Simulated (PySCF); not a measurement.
# Po⁶⁷⁺, At⁶⁸⁺, Rn⁶⁹⁺: ionisation energies with spin-orbit coupling

Each state of these ions is computed at each level; their differences give the ionisation energy. How far do the methods differ?

Program: PySCF 2.14.0. Level of theory: two-component X2C-1e, generalised determinants. These are calculated values, not measurements, unless marked.

### 1 Starting point

| Property | Result |
| --- | --- |
| Elements | polonium (Z = 84), astatine (Z = 85), radon (Z = 86) |
| Basis | one for each species, given in its step |
| Hamiltonian | two-component X2C-1e, Gaussian nucleus, no Breit or QED terms; spin-orbit coupling, run by run: off; screened by Boettger's factors |
| Core shells frozen in the correlated runs | 1s2 (for Po⁶⁷⁺) |
| State 1 | Po⁶⁷⁺: [Ne] 3s2 3p5; 3p1/2 filled at m_j = -1/2, +1/2; 3p3/2 filled at m_j = -1/2, +1/2, +3/2 |
| State 2 | At⁶⁸⁺: [Ne] 3s2 3p5; 3p1/2 filled at m_j = -1/2, +1/2; 3p3/2 filled at m_j = -1/2, +1/2, +3/2 |
| State 3 | Rn⁶⁹⁺: [Ne] 3s2 3p5; 3p1/2 filled at m_j = -1/2, +1/2; 3p3/2 filled at m_j = -1/2, +1/2, +3/2 |
| Needed too, but not shown | Po⁶⁸⁺ [Ne] 3s2 3p4 (3P), At⁶⁹⁺ [Ne] 3s2 3p4 (3P), Rn⁷⁰⁺ [Ne] 3s2 3p4 (3P) |
| Methods | GHF, GMP2 |

Outer shells as boxes (Hund's rule):

Po67+ [Ne] 3s2 3p5
```
[Ne] core
3s [↑↓]
3p [↑↓][↑↓][↑ ]
```

At68+ [Ne] 3s2 3p5
```
[Ne] core
3s [↑↓]
3p [↑↓][↑↓][↑ ]
```

Rn69+ [Ne] 3s2 3p5
```
[Ne] core
3s [↑↓]
3p [↑↓][↑↓][↑ ]
```

A driver program built on PySCF's X2C-1e integrals ran all steps in one process from the settings above; there is no separate input file.

It was started by

```
OMP_NUM_THREADS=1 python sorun2.py TASK.json OUT
```

The integrals over 110 functions and the set-up took 0.53 s of CPU time.

### 2 Po⁶⁷⁺

Basis: an uncontracted even-tempered set (17 s from 23 bohr⁻², ratio 2.4; 15 p from 30 bohr⁻², ratio 2.4; 4 d from 110 bohr⁻², ratio 2.6; 4 f from 160 bohr⁻², ratio 2.6).

#### GHF (spin-free)

Log:

```text
cycle= 1 E= -16939.8367307643  delta_E= -1.69e+04  |FDS-SDF|= 0.207
cycle= 2 E= -16939.8408065589  delta_E= -0.00408  |FDS-SDF|= 0.00759
cycle= 3 E= -16939.8408213387  delta_E= -1.48e-05  |FDS-SDF|= 0.000378
cycle= 4 E= -16939.8408214127  delta_E= -7.41e-08  |FDS-SDF|= 3.05e-05
cycle= 5 E= -16939.8408214135  delta_E= -7.2e-10  |FDS-SDF|= 2.92e-07
```

Time after the integrals: 4.2 s (1 thread of Neoverse-V1, shared host).

Occupied spinors (without spin-orbit coupling the j labels only name the start):

```
spinor shell  electrons  mean energy (eV)  weight of the nominal j  rms radius (bohr)
       1s1/2          2          -99232.4                    1.000             0.0175
       2s1/2          2          -22452.6                    1.000             0.0698
       2p3/2          4          -19983.6                    0.833             0.0646
       2p1/2          2          -19990.7                    0.667             0.0646
       3s1/2          2           -8868.3                    1.000              0.169
       3p3/2          3           -8142.1                    0.778              0.170
       3p1/2          2           -8142.1                    0.667              0.170
```

M_J = 3/2, ⟨J²⟩ = 3.750, ⟨L²⟩ = 2.000, ⟨S²⟩ = 0.750.

#### GMP2 (spin-free)

This step left no log, only its results.

It took 2.9 s on 1 thread of Neoverse-V1, shared host, the integrals not counted.

With 15 electrons correlated and 50 very high virtual spinors dropped, the MP2 correlation energy is -0.66777 hartree. Largest pairs: 2p3/2-2p3/2 -0.0905, 2p1/2-2p3/2 -0.0881, 3p1/2-3p3/2 -0.0644, 2p3/2-3p3/2 -0.0480, 3p3/2-3p3/2 -0.0471.

#### GHF (screened spin-orbit)

Log:

```text
cycle= 1 E= -16989.6272863843  delta_E= -1.7e+04  |FDS-SDF|= 0.792
cycle= 2 E= -16989.6465688020  delta_E= -0.0193  |FDS-SDF|= 0.0144
cycle= 3 E= -16989.6465919397  delta_E= -2.31e-05  |FDS-SDF|= 0.000308
cycle= 4 E= -16989.6465920113  delta_E= -7.17e-08  |FDS-SDF|= 1.9e-05
cycle= 5 E= -16989.6465920116  delta_E= -2.98e-10  |FDS-SDF|= 2.8e-07
```

Time after the integrals: 4.3 s (1 thread of Neoverse-V1, shared host).

Occupied spinors:

```
spinor shell  electrons  mean energy (eV)  weight of the nominal j  rms radius (bohr)
       1s1/2          2          -99184.5                    1.000             0.0175
       2s1/2          2          -22436.4                    1.000             0.0698
       2p1/2          2          -21803.5                    1.000             0.0588
       2p3/2          4          -19292.4                    1.000             0.0671
       3s1/2          2           -8862.9                    1.000              0.169
       3p1/2          2           -8614.3                    1.000              0.160
       3p3/2          3           -7956.9                    1.000              0.174
```

M_J = 3/2, ⟨J²⟩ = 3.750, ⟨L²⟩ = 2.082, ⟨S²⟩ = 0.832.

#### GMP2 (screened spin-orbit)

The driver printed no log here.

Time after the integrals: 2 s (1 thread of Neoverse-V1, shared host).

With 15 electrons correlated and 50 very high virtual spinors dropped, the MP2 correlation energy is -0.66973 hartree. Largest pairs: 2p1/2-2p3/2 -0.0891, 2p3/2-2p3/2 -0.0884, 3p1/2-3p3/2 -0.0674, 2p3/2-3p3/2 -0.0460, 3p3/2-3p3/2 -0.0432.

### 3 At⁶⁸⁺: the ladder of methods

Basis: an uncontracted even-tempered set (17 s from 24 bohr⁻², ratio 2.4; 15 p from 31 bohr⁻², ratio 2.4; 4 d from 110 bohr⁻², ratio 2.6; 4 f from 160 bohr⁻², ratio 2.6).

#### GHF (spin-free)

Log:

```text
cycle= 1 E= -17405.5607406644  delta_E= -1.74e+04  |FDS-SDF|= 0.212
cycle= 2 E= -17405.5649235409  delta_E= -0.00418  |FDS-SDF|= 0.00775
cycle= 3 E= -17405.5649390289  delta_E= -1.55e-05  |FDS-SDF|= 0.000392
cycle= 4 E= -17405.5649391086  delta_E= -7.97e-08  |FDS-SDF|= 3.17e-05
cycle= 5 E= -17405.5649391094  delta_E= -7.46e-10  |FDS-SDF|= 2.86e-07
```

It took 4.3 s on 1 thread of Neoverse-V1, shared host, the integrals not counted.

Occupied spinors (without spin-orbit coupling the j labels only name the start):

```
spinor shell  electrons  mean energy (eV)  weight of the nominal j  rms radius (bohr)
       1s1/2          2         -102011.0                    1.000             0.0172
       2s1/2          2          -23139.0                    1.000             0.0687
       2p3/2          4          -20546.4                    0.833             0.0637
       2p1/2          2          -20553.6                    0.667             0.0637
       3s1/2          2           -9142.0                    1.000              0.166
       3p3/2          3           -8381.3                    0.778              0.167
       3p1/2          2           -8381.2                    0.667              0.167
```

M_J = 3/2, ⟨J²⟩ = 3.750, ⟨L²⟩ = 2.000, ⟨S²⟩ = 0.750.

#### GMP2 (spin-free)

No log was kept for this step.

Time after the integrals: 2.9 s (1 thread of Neoverse-V1, shared host).

With 15 electrons correlated and 50 very high virtual spinors dropped, the MP2 correlation energy is -0.68190 hartree. Largest pairs: 2p3/2-2p3/2 -0.0907, 2p1/2-2p3/2 -0.0882, 3p1/2-3p3/2 -0.0685, 3p3/2-3p3/2 -0.0502, 2p3/2-3p3/2 -0.0483.

#### GHF (screened spin-orbit)

Log:

```text
cycle= 1 E= -17459.3342193854  delta_E= -1.75e+04  |FDS-SDF|= 0.827
cycle= 2 E= -17459.3545521064  delta_E= -0.0203  |FDS-SDF|= 0.0149
cycle= 3 E= -17459.3545762717  delta_E= -2.42e-05  |FDS-SDF|= 0.000322
cycle= 4 E= -17459.3545763487  delta_E= -7.7e-08  |FDS-SDF|= 2.02e-05
cycle= 5 E= -17459.3545763490  delta_E= -3.09e-10  |FDS-SDF|= 3.33e-07
```

It took 4.3 s on 1 thread of Neoverse-V1, shared host, the integrals not counted.

Occupied spinors:

```
spinor shell  electrons  mean energy (eV)  weight of the nominal j  rms radius (bohr)
       1s1/2          2         -101959.7                    1.000             0.0172
       2s1/2          2          -23121.7                    1.000             0.0687
       2p1/2          2          -22475.8                    1.000             0.0578
       2p3/2          4          -19818.9                    1.000             0.0662
       3s1/2          2           -9136.3                    1.000              0.166
       3p1/2          2           -8882.7                    1.000              0.157
       3p3/2          3           -8185.8                    1.000              0.171
```

M_J = 3/2, ⟨J²⟩ = 3.750, ⟨L²⟩ = 2.087, ⟨S²⟩ = 0.837.

#### GMP2 (screened spin-orbit)

This step left no log, only its results.

Time after the integrals: 2 s (1 thread of Neoverse-V1, shared host).

With 15 electrons correlated and 50 very high virtual spinors dropped, the MP2 correlation energy is -0.68331 hartree. Largest pairs: 2p1/2-2p3/2 -0.0892, 2p3/2-2p3/2 -0.0885, 3p1/2-3p3/2 -0.0713, 2p3/2-3p3/2 -0.0464, 3p3/2-3p3/2 -0.0463.

### 4 Rn⁶⁹⁺: the ladder of methods

Basis: an even-tempered Gaussian basis (17 s from 25 bohr⁻², ratio 2.4; 15 p from 32 bohr⁻², ratio 2.4; 4 d from 110 bohr⁻², ratio 2.6; 4 f from 170 bohr⁻², ratio 2.6).

#### GHF (spin-free)

Log:

```text
cycle= 1 E= -17879.4310940419  delta_E= -1.79e+04  |FDS-SDF|= 0.215
cycle= 2 E= -17879.4353484016  delta_E= -0.00425  |FDS-SDF|= 0.00789
cycle= 3 E= -17879.4353643411  delta_E= -1.59e-05  |FDS-SDF|= 0.000402
cycle= 4 E= -17879.4353644242  delta_E= -8.32e-08  |FDS-SDF|= 3.25e-05
cycle= 5 E= -17879.4353644250  delta_E= -7.68e-10  |FDS-SDF|= 2.77e-07
```

Time after the integrals: 4.2 s (1 thread of Neoverse-V1, shared host).

Occupied spinors (without spin-orbit coupling the j labels only name the start):

```
spinor shell  electrons  mean energy (eV)  weight of the nominal j  rms radius (bohr)
       1s1/2          2         -104841.0                    1.000             0.0169
       2s1/2          2          -23840.0                    1.000             0.0675
       2p3/2          4          -21118.1                    0.833             0.0628
       2p1/2          2          -21125.4                    0.667             0.0628
       3s1/2          2           -9421.3                    1.000              0.164
       3p3/2          3           -8624.3                    0.778              0.165
       3p1/2          2           -8624.2                    0.667              0.165
```

M_J = 3/2, ⟨J²⟩ = 3.750, ⟨L²⟩ = 2.000, ⟨S²⟩ = 0.750.

#### GMP2 (spin-free)

The driver printed no log here.

It took 2.9 s on 1 thread of Neoverse-V1, shared host, the integrals not counted.

With 15 electrons correlated and 50 very high virtual spinors dropped, the MP2 correlation energy is -0.69285 hartree. Largest pairs: 2p3/2-2p3/2 -0.0909, 2p1/2-2p3/2 -0.0885, 3p1/2-3p3/2 -0.0720, 3p3/2-3p3/2 -0.0527, 2p3/2-3p3/2 -0.0486.

#### GHF (screened spin-orbit)

Log:

```text
cycle= 1 E= -17937.4720427738  delta_E= -1.79e+04  |FDS-SDF|= 0.864
cycle= 2 E= -17937.4934477322  delta_E= -0.0214  |FDS-SDF|= 0.0154
cycle= 3 E= -17937.4934727199  delta_E= -2.5e-05  |FDS-SDF|= 0.000332
cycle= 4 E= -17937.4934728002  delta_E= -8.03e-08  |FDS-SDF|= 2.13e-05
cycle= 5 E= -17937.4934728005  delta_E= -3.31e-10  |FDS-SDF|= 3.85e-07
```

Time after the integrals: 4.3 s (1 thread of Neoverse-V1, shared host).

Occupied spinors:

```
spinor shell  electrons  mean energy (eV)  weight of the nominal j  rms radius (bohr)
       1s1/2          2         -104786.2                    1.000             0.0169
       2s1/2          2          -23821.6                    1.000             0.0676
       2p1/2          2          -23162.9                    1.000             0.0568
       2p3/2          4          -20352.9                    1.000             0.0653
       3s1/2          2           -9415.1                    1.000              0.164
       3p1/2          2           -9156.7                    1.000              0.155
       3p3/2          3           -8418.2                    1.000              0.169
```

M_J = 3/2, ⟨J²⟩ = 3.750, ⟨L²⟩ = 2.092, ⟨S²⟩ = 0.842.

#### GMP2 (screened spin-orbit)

This step left no log, only its results.

Time after the integrals: 2 s (1 thread of Neoverse-V1, shared host).

With 15 electrons correlated and 50 very high virtual spinors dropped, the MP2 correlation energy is -0.69370 hartree. Largest pairs: 2p1/2-2p3/2 -0.0894, 2p3/2-2p3/2 -0.0887, 3p1/2-3p3/2 -0.0744, 3p3/2-3p3/2 -0.0491, 2p3/2-3p3/2 -0.0466.

### 5 The energy differences

Ionisation energy: Po⁶⁷⁺ [Ne] 3s2 3p5 [3p1/2^2 3p3/2^3, M_J = 3/2] → Po⁶⁸⁺ [Ne] 3s2 3p4 [3p1/2^2 3p3/2^2, M_J = 2].

```
                    method  value (eV)  less the reference (eV)
           GHF (spin-free)      8131.8                   +181.8
          GMP2 (spin-free)      8133.0                   +183.0
 GHF (screened spin-orbit)      7951.7                     +1.7
GMP2 (screened spin-orbit)      7952.9                     +2.9
```

Reference: 7950 ± 40 eV (theoretical estimate listed by NIST; NIST Atomic Spectra Database, ionization energies). For this ion Breit and QED terms and the two-electron picture change, all absent here, are large against electron correlation. The spin-free rows have the spin-orbit operator switched off.

Ionisation energy: At⁶⁸⁺ [Ne] 3s2 3p5 [3p1/2^2 3p3/2^3, M_J = 3/2] → At⁶⁹⁺ [Ne] 3s2 3p4 [3p1/2^2 3p3/2^2, M_J = 2].

```
                    method  value (eV)  less the reference (eV)
           GHF (spin-free)      8370.8                   +190.8
          GMP2 (spin-free)      8372.0                   +192.0
 GHF (screened spin-orbit)      8180.6                     +0.6
GMP2 (screened spin-orbit)      8181.9                     +1.9
```

Reference: 8180 ± 50 eV (theoretical estimate listed by NIST; NIST Atomic Spectra Database, ionization energies). For this ion Breit and QED terms and the two-electron picture change, all absent here, are large against electron correlation. The spin-free rows have the spin-orbit operator switched off.

Ionisation energy: Rn⁶⁹⁺ [Ne] 3s2 3p5 [3p1/2^2 3p3/2^3, M_J = 3/2] → Rn⁷⁰⁺ [Ne] 3s2 3p4 [3p1/2^2 3p3/2^2, M_J = 2].

```
                    method  value (eV)  less the reference (eV)
           GHF (spin-free)      8613.7                   +203.7
          GMP2 (spin-free)      8615.0                   +205.0
 GHF (screened spin-orbit)      8413.0                     +3.0
GMP2 (screened spin-orbit)      8414.3                     +4.3
```

Reference: 8410 ± 50 eV (theoretical estimate listed by NIST; NIST Atomic Spectra Database, ionization energies). For this ion Breit and QED terms and the two-electron picture change, all absent here, are large against electron correlation. The spin-free rows have the spin-orbit operator switched off.

The differences also use runs on Po⁶⁸⁺ [Ne] 3s2 3p4 (3P), At⁶⁹⁺ [Ne] 3s2 3p4 (3P), Rn⁷⁰⁺ [Ne] 3s2 3p4 (3P), which are not shown here.

### 6 Outcome

| quantity | value |
| --- | --- |
| ionisation energy, Po⁶⁷⁺ | GHF (spin-free) 8131.8, GMP2 (screened spin-orbit) 7952.9 eV; reference 7950 ± 40 |
| ionisation energy, At⁶⁸⁺ | GHF (spin-free) 8370.8, GMP2 (screened spin-orbit) 8181.9 eV; reference 8180 ± 50 |
| ionisation energy, Rn⁶⁹⁺ | GHF (spin-free) 8613.7, GMP2 (screened spin-orbit) 8414.3 eV; reference 8410 ± 50 |

For the first difference the methods span 181.23 eV, from GHF (screened spin-orbit) (7951.7) to GMP2 (spin-free) (8133.0). The reference is uncertain or not like for like (spin-orbit coupling or other relativistic terms), so no ranking of close methods is drawn. Spin-orbit coupling moves the first difference by -180.083 eV at GMP2. All values hold for this basis alone; no basis-set limit was taken.
